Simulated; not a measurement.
# Ge₂C (triplet): relaxing a cheap start

Where does this start of Ge₂C (triplet) end when it is relaxed?

Computed with an electronic-structure code, Gaussian basis. Level: UKS PBE0/def2-TZVP.

### Step 1. Where the work starts

3 atoms, charge 0, spin multiplicity 3.

Atoms are counted from 1 here; the program's logs count them from 0.

Bond lengths: Ge1–C2 1.860 Å, C2–Ge3 1.860 Å. Angles: Ge1–C2–Ge3 180.0°.

The start was built by rule and, where that kept it together, relaxed with GFN2-xTB. Sticks and bond lists go by distance. No spin-orbit coupling is included. 

### Step 2. Relaxation

in.yaml

```yaml
crystal:
  periodic: [false, false, false]
  atoms:
    - {symbol: Ge, position_ang: [0.000000, 0.000000, -1.860013]}
    - {symbol: C, position_ang: [0.000000, 0.000000, 0.000000]}
    - {symbol: Ge, position_ang: [0.000000, 0.000000, 1.860013]}
basis:
  gaussian: {orbitals: def2-TZVP}
magnetization: {spin_polarized: true, initial_magnetization: 2}
hamiltonian: {xc: pbe0}
relax: {f_tol: 0.004, max_steps: 80}
```

Command:

```bash
dft run in.yaml --threads 1 --pin off --events-out ev --progress --plain --max-ram 2176MiB
```

The program printed:

```text
Functional definition: PBE0
  name "PBE0"
  cite "Adamo & Barone, J. Chem. Phys. 110, 6158 (1999) doi:10.1063/1.478522"
  cite "Perdew, Burke & Ernzerhof, Phys. Rev. Lett. 77, 3865 (1996) doi:10.1103/PhysRevLett.77.3865"
  parent pbe
  parameter a = 0.25
  parameter kappa = 0.804
  parameter beta = 0.06672455060314922
  exchange = (1 - a)*pbe_x(kappa = kappa, mu = beta*pi^2/3) + a*exact_x
  correlation = pbe_c(beta = beta)
883 factors; integrals over basis functions are off by at most 3.5e-4 eV
mean field evaluation 1: about -114040.5050 eV, gradient 5.0e1 eV
mean field evaluation 2: about -113991.3990 eV, gradient 8.4e1 eV
mean field evaluation 4: about -114053.1005 eV, gradient 4.7e0 eV
mean field evaluation 8: about -114053.1731 eV, gradient 2.6e-1 eV
mean field evaluation 16: about -114053.1755 eV, gradient 2.1e-3 eV
mean field evaluation 32: about -114053.2065 eV, gradient 7.0e-1 eV
mean field evaluation 64: about -114053.7663 eV, gradient 7.7e-1 eV
mean field -114053.81562275 eV, -4191.4004156833 hartree, gradient 1.0e-5 eV, S^2 2.007619; 7 other end points of the search recorded, 0 dependent functions left out
the calculation of the forces begins
reference -114053.81564319 eV, -4191.4004164345 hartree; 36, 34 occupied and 91, 93 virtual orbitals, 883 factors
relax step   1: F+E_penalty+E_count = -114053.81562275 eV  Δ(F+E_penalty+E_count) = +0.000e0 eV  max|allowed force component| = 1.737e-1 eV/Å  Δτ_max = 0.0000 Å  (215 SCF iters, accepted)
these checks for a lower state are left out or cut short: starts, cluster_reference, orbital_swaps, neighbouring_geometries, increment
883 factors; integrals over basis functions are off by at most 3.5e-4 eV
mean field -114053.81677137 eV, -4191.4004578943 hartree, gradient 1.1e-5 eV, S^2 2.007620; 0 other end points of the search recorded, 0 dependent functions left out
the calculation of the forces begins
reference -114053.81679181 eV, -4191.4004586452 hartree; 36, 34 occupied and 91, 93 virtual orbitals, 883 factors
relax step   2: F+E_penalty+E_count = -114053.81677137 eV  Δ(F+E_penalty+E_count) = -1.149e-3 eV  max|allowed force component| = 5.790e-2 eV/Å  Δτ_max = 0.0049 Å  (39 SCF iters, accepted)
these checks for a lower state are left out or cut short: starts, cluster_reference, orbital_swaps, neighbouring_geometries, increment
883 factors; integrals over basis functions are off by at most 3.5e-4 eV
mean field -114053.81691258 eV, -4191.4004630835 hartree, gradient 1.5e-5 eV, S^2 2.007621; 0 other end points of the search recorded, 0 dependent functions left out
the calculation of the forces begins
reference -114053.81693301 eV, -4191.4004638343 hartree; 36, 34 occupied and 91, 93 virtual orbitals, 883 factors
relax step   3: F+E_penalty+E_count = -114053.81691258 eV  Δ(F+E_penalty+E_count) = -1.412e-4 eV  max|allowed force component| = 4.573e-4 eV/Å  Δτ_max = 0.0025 Å  (38 SCF iters, accepted)
883 factors; integrals over basis functions are off by at most 3.5e-4 eV
mean field evaluation 96: about -114053.1762 eV, gradient 2.1e-1 eV
mean field evaluation 128: about -114053.5943 eV, gradient 1.1e-1 eV
mean field -114053.81691258 eV, -4191.4004630835 hartree, gradient 1.5e-5 eV, S^2 2.007621; 9 other end points of the search recorded, 0 dependent functions left out
the calculation of the forces begins
reference -114053.81693301 eV, -4191.4004638343 hartree; 36, 34 occupied and 91, 93 virtual orbitals, 883 factors
Total energy: -114053.81693301 eV, -4191.4004638343 hartree
Atom 0 at    -0.000000    -0.000000    -1.852612 Å, force    -0.000000    -0.000000    -0.000457 eV/Å
Atom 1 at     0.000000     0.000000    -0.000000 Å, force     0.000000     0.000000    -0.000000 eV/Å
Atom 2 at    -0.000000    -0.000000     1.852612 Å, force    -0.000000    -0.000000     0.000457 eV/Å
Dipole moment:    -0.000000    -0.000000    -0.000000 e Å
```

It took 58 s on 1 thread of Intel Xeon 6975P-C, shared host; peak memory 0.41 GiB.

The steps of the relaxation:

```
step  energy from step 1 (eV)  largest force component (eV/Å)
   1                   0.0000                          0.1737
   2                  -0.0011                          0.0579
   3                  -0.0013                          0.0005
```

Bonds that changed most:

```
  bond  before (Å)  after (Å)  change (Å)
Ge1–C2       1.860      1.853      -0.007
C2–Ge3       1.860      1.853      -0.007
```

Mulliken charges at the end point, from the report:

```
atom  value (e)
 Ge1       0.11
  C2      -0.21
 Ge3       0.11
```

At the end: Bond lengths: Ge1–C2 1.853 Å, C2–Ge3 1.853 Å. Angles: Ge1–C2–Ge3 180.0°.

### Step 3. Summary of results

| quantity | value |
| --- | --- |
| steps | 3 |
| energy gained | 0.001 eV |
| shift from the start (rms) | 0.006 Å |
| total energy | -114053.8169 eV |
| dipole moment | 0.00 D |
| ⟨S²⟩ | 2.008 |

In words: The bonds of the start are those of the end. Ge1–C2 went from 1.860 to 1.853 Å. No vibrations were run, so this is a stationary point, not a proven minimum, and this spin need not be the ground state's.
